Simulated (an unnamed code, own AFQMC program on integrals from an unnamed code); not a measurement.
# Ge2H4 (singlet): AFQMC on the coupled-cluster ladder at distance Ge1–Ge2 = 4.057 Å, 6-31G

How near does AFQMC come to the top of the ladder for Ge2H4 (singlet)?

Method: 6-31G, frozen cores; program: unnamed code, Gaussian basis, and an in-house AFQMC program on its integrals; all values are calculated.

Plan: PBE (unrestricted); r2SCAN (unrestricted); PBE0 (unrestricted); B3LYP (unrestricted); wB97M-V (unrestricted); B2PLYP (unrestricted); CCSD(T) on RHF; Phaseless AFQMC, CISD trial on RHF; Phaseless AFQMC, single-determinant trial on RHF; UHF; CCSD(T) on UHF; Phaseless AFQMC, CISD trial on UHF; Phaseless AFQMC, single-determinant trial on UHF.

9 further runs of the same task are left out: 9 that didn't finish.

## 1. The system

The geometry derives from a PBE0/def2-TZVP stationary point (not a proven minimum). One bond is set to the value named and the two fragments are kept rigid. No spin-orbit coupling is included. The filled d shell of Ge may be among the frozen orbitals whatever the setting's name suggests; the logs give the count.

6 atoms, charge 0, spin multiplicity 1.

Atoms are counted from 1 here; the program's logs count them from 0.

Bond lengths: Ge1–H3 1.541 Å, Ge1–H4 1.546 Å, Ge1–H5 1.546 Å, Ge2–H6 1.593 Å. Angles: H3–Ge1–H4 107.6°, H3–Ge1–H5 107.6°, H4–Ge1–H5 105.8°.

Coordinates:

```csv
atom,x (Å),y (Å),z (Å)
Ge1,0.0000,0.0331,1.9898
Ge2,0.0000,-0.0530,-2.0663
H3,0.0000,1.4033,2.6938
H4,1.2331,-0.7507,2.4937
H5,-1.2331,-0.7507,2.4937
H6,0.0000,1.5371,-2.1642
```

## 2. PBE (unrestricted)

File in.yaml:

```yaml
crystal:
  periodic: [false, false, false]
  atoms:
    - {symbol: Ge, position_ang: [0.000000, 0.033066, 1.989766]}
    - {symbol: Ge, position_ang: [0.000000, -0.053034, -2.066320]}
    - {symbol: H, position_ang: [0.000000, 1.403309, 2.693838]}
    - {symbol: H, position_ang: [1.233110, -0.750671, 2.493738]}
    - {symbol: H, position_ang: [-1.233110, -0.750671, 2.493738]}
    - {symbol: H, position_ang: [0.000000, 1.537077, -2.164229]}
basis:
  gaussian: {orbitals: 6-31G}
magnetization: {spin_polarized: true, initial_magnetization: 0}
hamiltonian: {xc: {name: PBE}}
output: {orbitals: {seedname: orbitals}}
```

The run is started by

```sh
dft run in.yaml --threads 1 --pin off --events-out ev --progress --plain --max-ram 1382MiB
```

The log of the run:

```text
Functional definition: PBE
  name "PBE"
  cite "Perdew, Burke & Ernzerhof, Phys. Rev. Lett. 77, 3865 (1996) doi:10.1103/PhysRevLett.77.3865"
  parent pbe
  parameter kappa = 0.804
  parameter beta = 0.06672455060314922
  exchange = pbe_x(kappa = kappa, mu = beta*pi^2/3)
  correlation = pbe_c(beta = beta)
628 factors; integrals over basis functions are off by at most 5.6e-4 eV
mean field evaluation 1: about -113057.8358 eV, gradient 1.6e1 eV
mean field evaluation 2: about -112993.2336 eV, gradient 4.8e1 eV
mean field evaluation 4: about -113061.0741 eV, gradient 4.2e0 eV
mean field evaluation 8: about -113061.2289 eV, gradient 3.1e-1 eV
mean field evaluation 16: about -113061.2300 eV, gradient 1.9e-5 eV
mean field evaluation 32: about -113061.2322 eV, gradient 2.3e-5 eV
mean field evaluation 64: about -113057.1637 eV, gradient 2.8e0 eV
mean field evaluation 96: about -113057.3715 eV, gradient 8.3e-1 eV
mean field evaluation 128: about -113061.2091 eV, gradient 4.3e-1 eV
mean field -113061.23224827 eV, -4154.9236494684 hartree, gradient 1.2e-6 eV, S^2 0.093744; 14 other end points of the search recorded, 0 dependent functions left out
reference -113061.23229354 eV, -4154.9236511320 hartree; 34, 34 occupied and 32, 32 virtual orbitals, 628 factors
Total energy: -113061.23229354 eV, -4154.9236511320 hartree
```

Wall time 25 s (1 thread of Intel Xeon Platinum 8259CL at 2.50GHz (Skylake/Cascade Lake), shared host).

From the report: ⟨S²⟩ of the determinant 0.094 (pure singlet: 0.00).

## 3. r2SCAN (unrestricted)

Edit in.yaml of step 2 so:

```diff
@@ -12,3 +12,2 @@
 magnetization: {spin_polarized: true, initial_magnetization: 0}
-hamiltonian: {xc: {name: PBE}}
-output: {orbitals: {seedname: orbitals}}
+hamiltonian: {xc: {name: r2SCAN}}
```

The command is unchanged.

The log of the run (excerpt; [...] marks lines left out):

```text
Functional definition: r2SCAN
  name "r2SCAN"
  cite "Furness, Kaplan, Ning, Perdew & Sun, J. Phys. Chem. Lett. 11, 8208 (2020) doi:10.1021/acs.jpclett.0c02405"
  cite "Furness, Kaplan, Ning, Perdew & Sun, J. Phys. Chem. Lett. 11, 9248 (2020) doi:10.1021/acs.jpclett.0c03077"
  parent r2scan
[...]
628 factors; integrals over basis functions are off by at most 5.6e-4 eV
[...]
mean field -113077.45544747 eV, -4155.5198410422 hartree, gradient 3.9e-6 eV, S^2 0.508968; 12 other end points of the search recorded, 0 dependent functions left out
reference -113077.45546517 eV, -4155.5198416928 hartree; 34, 34 occupied and 32, 32 virtual orbitals, 628 factors
Total energy: -113077.45546517 eV, -4155.5198416928 hartree
```

It took 41 s on 1 thread of Intel Xeon Platinum 8259CL at 2.50GHz (Skylake/Cascade Lake), shared host.

From the report: ⟨S²⟩ of the determinant 0.509 (pure singlet: 0.00). The determinant is far from a pure spin state, so its energy mixes those of several spin states (harmless only where they are near-degenerate, as at dissociation).

## 4. PBE0 (unrestricted)

Edit in.yaml of step 3 so:

```diff
@@ -12,2 +12,3 @@
 magnetization: {spin_polarized: true, initial_magnetization: 0}
-hamiltonian: {xc: {name: r2SCAN}}
+hamiltonian: {xc: {name: PBE0}}
+output: {orbitals: {seedname: orbitals}}
```

Same command.

The log of the run (excerpt; [...] marks lines left out):

```text
Functional definition: PBE0
  name "PBE0"
  cite "Adamo & Barone, J. Chem. Phys. 110, 6158 (1999) doi:10.1063/1.478522"
  cite "Perdew, Burke & Ernzerhof, Phys. Rev. Lett. 77, 3865 (1996) doi:10.1103/PhysRevLett.77.3865"
  parent pbe
[...]
628 factors; integrals over basis functions are off by at most 5.6e-4 eV
[...]
mean field -113064.40965979 eV, -4155.0404171877 hartree, gradient 3.7e-6 eV, S^2 0.554907; 8 other end points of the search recorded, 0 dependent functions left out
reference -113064.40969486 eV, -4155.0404184767 hartree; 34, 34 occupied and 32, 32 virtual orbitals, 628 factors
Total energy: -113064.40969486 eV, -4155.0404184767 hartree
```

Run time: 18 s. Hardware: 1 thread of Intel Xeon Platinum 8259CL at 2.50GHz (Skylake/Cascade Lake), shared host.

From the report: ⟨S²⟩ of the determinant 0.555 (pure singlet: 0.00). The determinant is far from a pure spin state, so its energy mixes those of several spin states (harmless only where they are near-degenerate, as at dissociation).

## 5. B3LYP (unrestricted)

Edit in.yaml of step 4 so:

```diff
@@ -12,3 +12,2 @@
 magnetization: {spin_polarized: true, initial_magnetization: 0}
-hamiltonian: {xc: {name: PBE0}}
-output: {orbitals: {seedname: orbitals}}
+hamiltonian: {xc: {name: B3LYP}}
```

Same command.

The log of the run (excerpt; [...] marks lines left out):

```text
Functional definition: B3LYP
  name "B3LYP"
  cite "Stephens, Devlin, Chabalowski & Frisch, J. Phys. Chem. 98, 11623 (1994) doi:10.1021/j100096a001"
  cite "Becke, Phys. Rev. A 38, 3098 (1988) doi:10.1103/PhysRevA.38.3098"
  cite "Lee, Yang & Parr, Phys. Rev. B 37, 785 (1988) doi:10.1103/PhysRevB.37.785"
  cite "Vosko, Wilk & Nusair, Can. J. Phys. 58, 1200 (1980) doi:10.1139/p80-159"
[...]
628 factors; integrals over basis functions are off by at most 5.6e-4 eV
[...]
mean field -113081.61970656 eV, -4155.6728747413 hartree, gradient 2.3e-6 eV, S^2 0.407707; 10 other end points of the search recorded, 0 dependent functions left out
reference -113081.61997352 eV, -4155.6728845520 hartree; 34, 34 occupied and 32, 32 virtual orbitals, 628 factors
Total energy: -113081.61997352 eV, -4155.6728845520 hartree
```

Run time: 25 s. Hardware: 1 thread of Intel Xeon Platinum 8259CL at 2.50GHz (Skylake/Cascade Lake), shared host.

From the report: ⟨S²⟩ of the determinant 0.408 (pure singlet: 0.00).

## 6. wB97M-V (unrestricted)

Edit in.yaml of step 5 so:

```diff
@@ -12,2 +12,3 @@
 magnetization: {spin_polarized: true, initial_magnetization: 0}
-hamiltonian: {xc: {name: B3LYP}}
+hamiltonian: {xc: {name: wB97M-V}}
+output: {orbitals: {seedname: orbitals}}
```

Launched as before.

The log of the run (excerpt; [...] marks lines left out):

```text
Functional definition: wB97M-V
  name "wB97M-V"
  cite "Mardirossian & Head-Gordon, J. Chem. Phys. 144, 214110 (2016) doi:10.1063/1.4952647"
  cite "Becke, J. Chem. Phys. 107, 8554 (1997) doi:10.1063/1.475007"
  cite "Vydrov & Van Voorhis, J. Chem. Phys. 133, 244103 (2010) doi:10.1063/1.3521275"
  # Of w^i u^j: cxij and so on, Table III.
[...]
  gx(w, u) = 1 - cx + cx01*u + cx10*w
  gss(w, u) = css00 + css04*u^4 + css10*w + css20*w^2 + css43*w^4*u^3
  gos(w, u) = cos00 + cos10*w + (cos20 + cos21*u)*w^2 + (cos60 + cos61*u)*w^6
[...]
      + integral(e_c_pw_mod_opposite_spin*gos(b97_w_opposite, b97_u_opposite)) + vv10(b, c)
628 factors; integrals over basis functions are off by at most 5.6e-4 eV
177 factors; integrals over basis functions are off by at most 4.3e-5 eV
[...]
mean field -113072.00007424 eV, -4155.3193597740 hartree, gradient 2.8e-6 eV, S^2 0.729864; 4 other end points of the search recorded, 0 dependent functions left out
reference -113072.00012583 eV, -4155.3193616699 hartree; 34, 34 occupied and 32, 32 virtual orbitals, 628 factors
Total energy: -113072.00012583 eV, -4155.3193616699 hartree
```

It took 66 s on 1 thread of Intel Xeon Platinum 8259CL at 2.50GHz (Skylake/Cascade Lake), shared host; peak memory 0.36 GiB.

From the report: ⟨S²⟩ of the determinant 0.730 (pure singlet: 0.00). The determinant is far from a pure spin state, so its energy mixes those of several spin states (harmless only where they are near-degenerate, as at dissociation).

## 7. B2PLYP (unrestricted)

Edit in.yaml of step 6 so:

```diff
@@ -12,3 +12,3 @@
 magnetization: {spin_polarized: true, initial_magnetization: 0}
-hamiltonian: {xc: {name: wB97M-V}}
-output: {orbitals: {seedname: orbitals}}
+hamiltonian: {xc: {name: B2PLYP}}
+correlation: {electrons: outside_noble_gas}
```

The command is unchanged.

The log of the run (excerpt; [...] marks lines left out):

```text
Functional definition: B2PLYP
  name "B2PLYP"
  cite "Grimme, J. Chem. Phys. 124, 034108 (2006) doi:10.1063/1.2148954"
  cite "Becke, Phys. Rev. A 38, 3098 (1988) doi:10.1103/PhysRevA.38.3098"
  cite "Lee, Yang & Parr, Phys. Rev. B 37, 785 (1988) doi:10.1103/PhysRevB.37.785"
[...]
628 factors; integrals over basis functions are off by at most 5.6e-4 eV
[...]
mean field -113054.53117153 eV, -4154.6773894403 hartree, gradient 3.1e-6 eV, S^2 0.737195; 10 other end points of the search recorded, 0 dependent functions left out
28 core orbitals not correlated: weight in the atoms' cores, before any rotation towards them, 0.997 or more for the frozen orbitals, at most 0.001 for the correlated occupied ones
reference -113054.53133911 eV, -4154.6773955987 hartree; 6, 6 occupied and 32, 32 virtual orbitals, 628 factors
second order -3.02967673 eV of doubles, -0.00000000 eV of singles
Total energy: -113055.34935183 eV, -4154.7074570116 hartree
```

Wall time 31 s (1 thread of Intel Xeon Platinum 8259CL at 2.50GHz (Skylake/Cascade Lake), shared host).

From the report: ⟨S²⟩ of the determinant 0.737 (pure singlet: 0.00). The determinant is far from a pure spin state, so its energy mixes those of several spin states (harmless only where they are near-degenerate, as at dissociation).

## 8. CCSD(T) on RHF

Edit in.yaml of step 7 so:

```diff
@@ -11,4 +11,3 @@
   gaussian: {orbitals: 6-31G}
-magnetization: {spin_polarized: true, initial_magnetization: 0}
-hamiltonian: {xc: {name: B2PLYP}}
-correlation: {electrons: outside_noble_gas}
+magnetization: {spin_polarized: false}
+correlation: {method: ccsd_t, electrons: outside_noble_gas, hamiltonian_folder: ham}
```

The command is unchanged.

The log of the run (excerpt; [...] marks lines left out):

```text
Functional definition: HF
  name "HF"
  cite "Fock, Z. Phys. 61, 126 (1930) doi:10.1007/BF01340294"
  parent pbe
[...]
628 factors; integrals over basis functions are off by at most 5.6e-4 eV
[...]
mean field -112987.85735918 eV, -4152.2271720295 hartree, gradient 2.4e-6 eV, S^2 0.000000; 0 other end points of the search recorded, 0 dependent functions left out; unrestricted orbitals would lower it
unrestricted determinant -112988.86354256 eV, -4152.2641485867 hartree, S^2 0.8819
28 core orbitals not correlated: weight in the atoms' cores, before any rotation towards them, 0.998 or more for the frozen orbitals, at most 0.001 for the correlated occupied ones
reference -112987.85735918 eV, -4152.2271720295 hartree; 6, 6 occupied and 32, 32 virtual orbitals, 628 factors
second order -3.01049836 eV of doubles, -0.00000000 eV of singles
cycle   1  -3.73269725 eV  change   -7.9e-1 eV  update   1.2e-1
[...]
cycle  11  -4.34213141 eV  change    7.5e-6 eV  update   9.5e-6
perturbative correction -0.13716819 eV, -0.0050408380 hartree
WARN: these amplitudes may be one of several solutions (largest doubles amplitude 0.39, level shift 0.37 eV)
Total energy: -112992.33665878 eV, -4152.3917832534 hartree
```

Wall time 7 s (1 thread of Intel Xeon Platinum 8259CL at 2.50GHz (Skylake/Cascade Lake), shared host).

From the report: correlation -4.4793 eV; T1 0.029; largest double amplitude 0.39. The report flags that the cluster equations may have other roots.

This run also writes the integrals to the folder ham.

## 9. Phaseless AFQMC, CISD trial on RHF

It reads the integrals that the CCSD(T) run on this determinant wrote.

The run is started by

```sh
afqmc ham --method phaseless --trial cisd --walkers 60 --populations 1 --least-time 40 --time-step 0.005 --steps-per-block 50 --equilibration-blocks 40 --max-blocks 300 --target-error 0.00084 --factor-cut 1e-05 --seed 5799 --release-times 0.24,0.51,0.99,1.62,2.4 --release-step 0.03 --release-every 4 --taylor-order 6
```

The log of the run:

```text
orbitals 38  electrons 6 6  factors 306 of 628
reference energy -4152.22717203 Eh
CCSD correlation -0.15957075 Eh in 13 cycles, weight of the determinant in the CISD state 0.7731
energy of the start -4152.386743 Eh
 block  time / (1/Eh)  mean weight  energy / Eh
     1     0.250  1.0009  -4152.384059
     2     0.500  1.0006  -4152.383326
     3     0.750  0.9989  -4152.383700
     4     1.000  1.0002  -4152.384416
     5     1.250  0.9997  -4152.384398
     6     1.500  1.0010  -4152.386830
     7     1.750  1.0004  -4152.387050
     8     2.000  0.9998  -4152.387954
     9     2.250  1.0004  -4152.388338
    10     2.500  1.0002  -4152.388933
    11     2.750  1.0001  -4152.388985
    16     4.000  1.0012  -4152.389681
    21     5.250  0.9993  -4152.387126
    26     6.500  0.9995  -4152.390976
    31     7.750  0.9986  -4152.390084
    36     9.000  0.9996  -4152.385264
    41    10.250  1.0021  -4152.390784
    46    11.500  0.9993  -4152.389354
    51    12.750  1.0003  -4152.391828
    56    14.000  1.0004  -4152.390823
    61    15.250  0.9989  -4152.390361
    66    16.500  0.9988  -4152.386324
    71    17.750  1.0005  -4152.387111
    76    19.000  1.0011  -4152.389008
    81    20.250  1.0007  -4152.394621
    86    21.500  0.9997  -4152.392144
    91    22.750  0.9983  -4152.394185
    96    24.000  0.9984  -4152.387651
   101    25.250  1.0012  -4152.387418
   106    26.500  0.9995  -4152.400117
   111    27.750  0.9998  -4152.389547
   116    29.000  1.0015  -4152.390825
   121    30.250  0.9991  -4152.393749
   126    31.500  1.0000  -4152.391851
   131    32.750  1.0003  -4152.389926
   136    34.000  1.0003  -4152.385553
   141    35.250  1.0008  -4152.401109
   146    36.500  0.9986  -4152.392892
   151    37.750  0.9993  -4152.396303
   156    39.000  0.9993  -4152.398841
   161    40.250  0.9993  -4152.409679
   166    41.500  1.0000  -4152.395193
   171    42.750  1.0011  -4152.394872
   176    44.000  1.0000  -4152.391851
   181    45.250  1.0003  -4152.397850
   186    46.500  1.0004  -4152.384837
   191    47.750  1.0002  -4152.385393
   196    49.000  1.0001  -4152.386973
blocks merged  error / Eh  count
     1  0.000366  160
     2  0.000466  80
     4  0.000592  40
     8  0.000723  20
    16  0.000869  10
released: time / (1/Eh)  energy / Eh  error  mean overlap
  0.24  -4152.391949  0.000717  0.9919
  0.51  -4152.392276  0.000691  0.9907
  0.99  -4152.392922  0.000710  0.9866
  1.62  -4152.392130  0.000621  1.0050
  2.40  -4152.392498  0.000594  1.0043
energy -4152.391779 +/- 0.000723 Eh
```

Energy -112992.3365 ± 0.0197 eV. Caveats: constraint bias not in the error; other roots. The error still grows with block length (0.0161 to 0.0236 eV), so the bar may be too small.

## 10. Phaseless AFQMC, single-determinant trial on RHF

It reads the integrals that the CCSD(T) run on this determinant wrote.

The run is started by

```sh
afqmc ham --method phaseless --trial hf --walkers 120 --populations 1 --least-time 40 --time-step 0.005 --steps-per-block 20 --equilibration-blocks 160 --max-blocks 600 --target-error 0.00252 --factor-cut 1e-05 --seed 5252 --taylor-order 6
```

The log of the run:

```text
orbitals 38  electrons 6 6  factors 306 of 628
reference energy -4152.22717203 Eh
CCSD correlation -0.15957075 Eh in 13 cycles, weight of the determinant in the CISD state 0.7731
energy of the start -4152.227172 Eh
 block  time / (1/Eh)  mean weight  energy / Eh
     1     0.100  0.9998  -4152.247749
     2     0.200  0.9998  -4152.260819
     3     0.300  1.0014  -4152.276044
     4     0.400  1.0008  -4152.285737
     5     0.500  1.0009  -4152.293988
     6     0.600  1.0004  -4152.300388
     7     0.700  0.9998  -4152.305010
     8     0.800  1.0011  -4152.313868
     9     0.900  0.9994  -4152.321546
    10     1.000  1.0001  -4152.325778
    15     1.500  1.0009  -4152.340294
    29     2.900  1.0005  -4152.360894
    43     4.300  0.9997  -4152.380457
    57     5.700  1.0000  -4152.378482
    71     7.100  0.9997  -4152.390518
    85     8.500  0.9989  -4152.381939
    99     9.900  0.9985  -4152.366329
   113    11.300  1.0004  -4152.374151
   127    12.700  1.0002  -4152.386592
   141    14.100  0.9991  -4152.402166
   155    15.500  0.9994  -4152.394321
   169    16.900  1.0007  -4152.389783
   183    18.300  0.9993  -4152.390169
   197    19.700  0.9989  -4152.379847
   211    21.100  0.9999  -4152.368219
   225    22.500  0.9971  -4152.366984
   239    23.900  0.9995  -4152.382228
   253    25.300  0.9997  -4152.375074
   267    26.700  1.0004  -4152.399422
   281    28.100  1.0003  -4152.374462
   295    29.500  1.0006  -4152.404684
   309    30.900  0.9998  -4152.366027
   323    32.300  0.9999  -4152.383962
   337    33.700  1.0008  -4152.403101
   351    35.100  1.0001  -4152.381276
   365    36.500  1.0006  -4152.375903
   379    37.900  0.9999  -4152.366524
   393    39.300  1.0009  -4152.362940
   407    40.700  1.0002  -4152.383478
   421    42.100  1.0002  -4152.379144
   435    43.500  0.9988  -4152.377262
   449    44.900  1.0001  -4152.389031
   463    46.300  1.0014  -4152.392942
   477    47.700  0.9984  -4152.381085
   491    49.100  0.9995  -4152.421352
   505    50.500  0.9996  -4152.388087
   519    51.900  1.0004  -4152.369265
   533    53.300  0.9996  -4152.378151
   547    54.700  0.9999  -4152.385748
blocks merged  error / Eh  count
     1  0.000687  400
     2  0.000914  200
     4  0.001213  100
     8  0.001572  50
    16  0.002054  25
    32  0.001783  12
energy -4152.382863 +/- 0.002054 Eh
```

Energy -112992.0939 ± 0.0559 eV. The run doesn't count as converged. Caveats: constraint bias not in the error; error not settled; other roots.

## 11. UHF

Edit in.yaml of step 8 so:

```diff
@@ -11,3 +11,4 @@
   gaussian: {orbitals: 6-31G}
-magnetization: {spin_polarized: false}
-correlation: {method: ccsd_t, electrons: outside_noble_gas, hamiltonian_folder: ham}
+magnetization: {spin_polarized: true, initial_magnetization: 0}
+hamiltonian: {xc: hf}
+output: {orbitals: {seedname: orbitals}}
```

The run is started by

```sh
dft run in.yaml --threads 1 --pin off --events-out ev --progress --plain --max-ram 1382MiB
```

The log of the run (excerpt; [...] marks lines left out):

```text
Functional definition: HF
  name "HF"
  cite "Fock, Z. Phys. 61, 126 (1930) doi:10.1007/BF01340294"
  parent pbe
[...]
628 factors; integrals over basis functions are off by at most 5.6e-4 eV
[...]
mean field -112988.86354257 eV, -4152.2641485869 hartree, gradient 6.8e-7 eV, S^2 0.881856; 6 other end points of the search recorded, 0 dependent functions left out
reference -112988.86354257 eV, -4152.2641485869 hartree; 34, 34 occupied and 32, 32 virtual orbitals, 628 factors
Total energy: -112988.86354257 eV, -4152.2641485869 hartree
```

Run time: 14 s. Hardware: 1 thread of Intel Xeon Platinum 8259CL at 2.50GHz (Skylake/Cascade Lake), shared host.

From the report: ⟨S²⟩ of the determinant 0.882 (pure singlet: 0.00). The determinant is far from a pure spin state, so its energy mixes those of several spin states (harmless only where they are near-degenerate, as at dissociation).

(Part 1 of 2 ends here.)
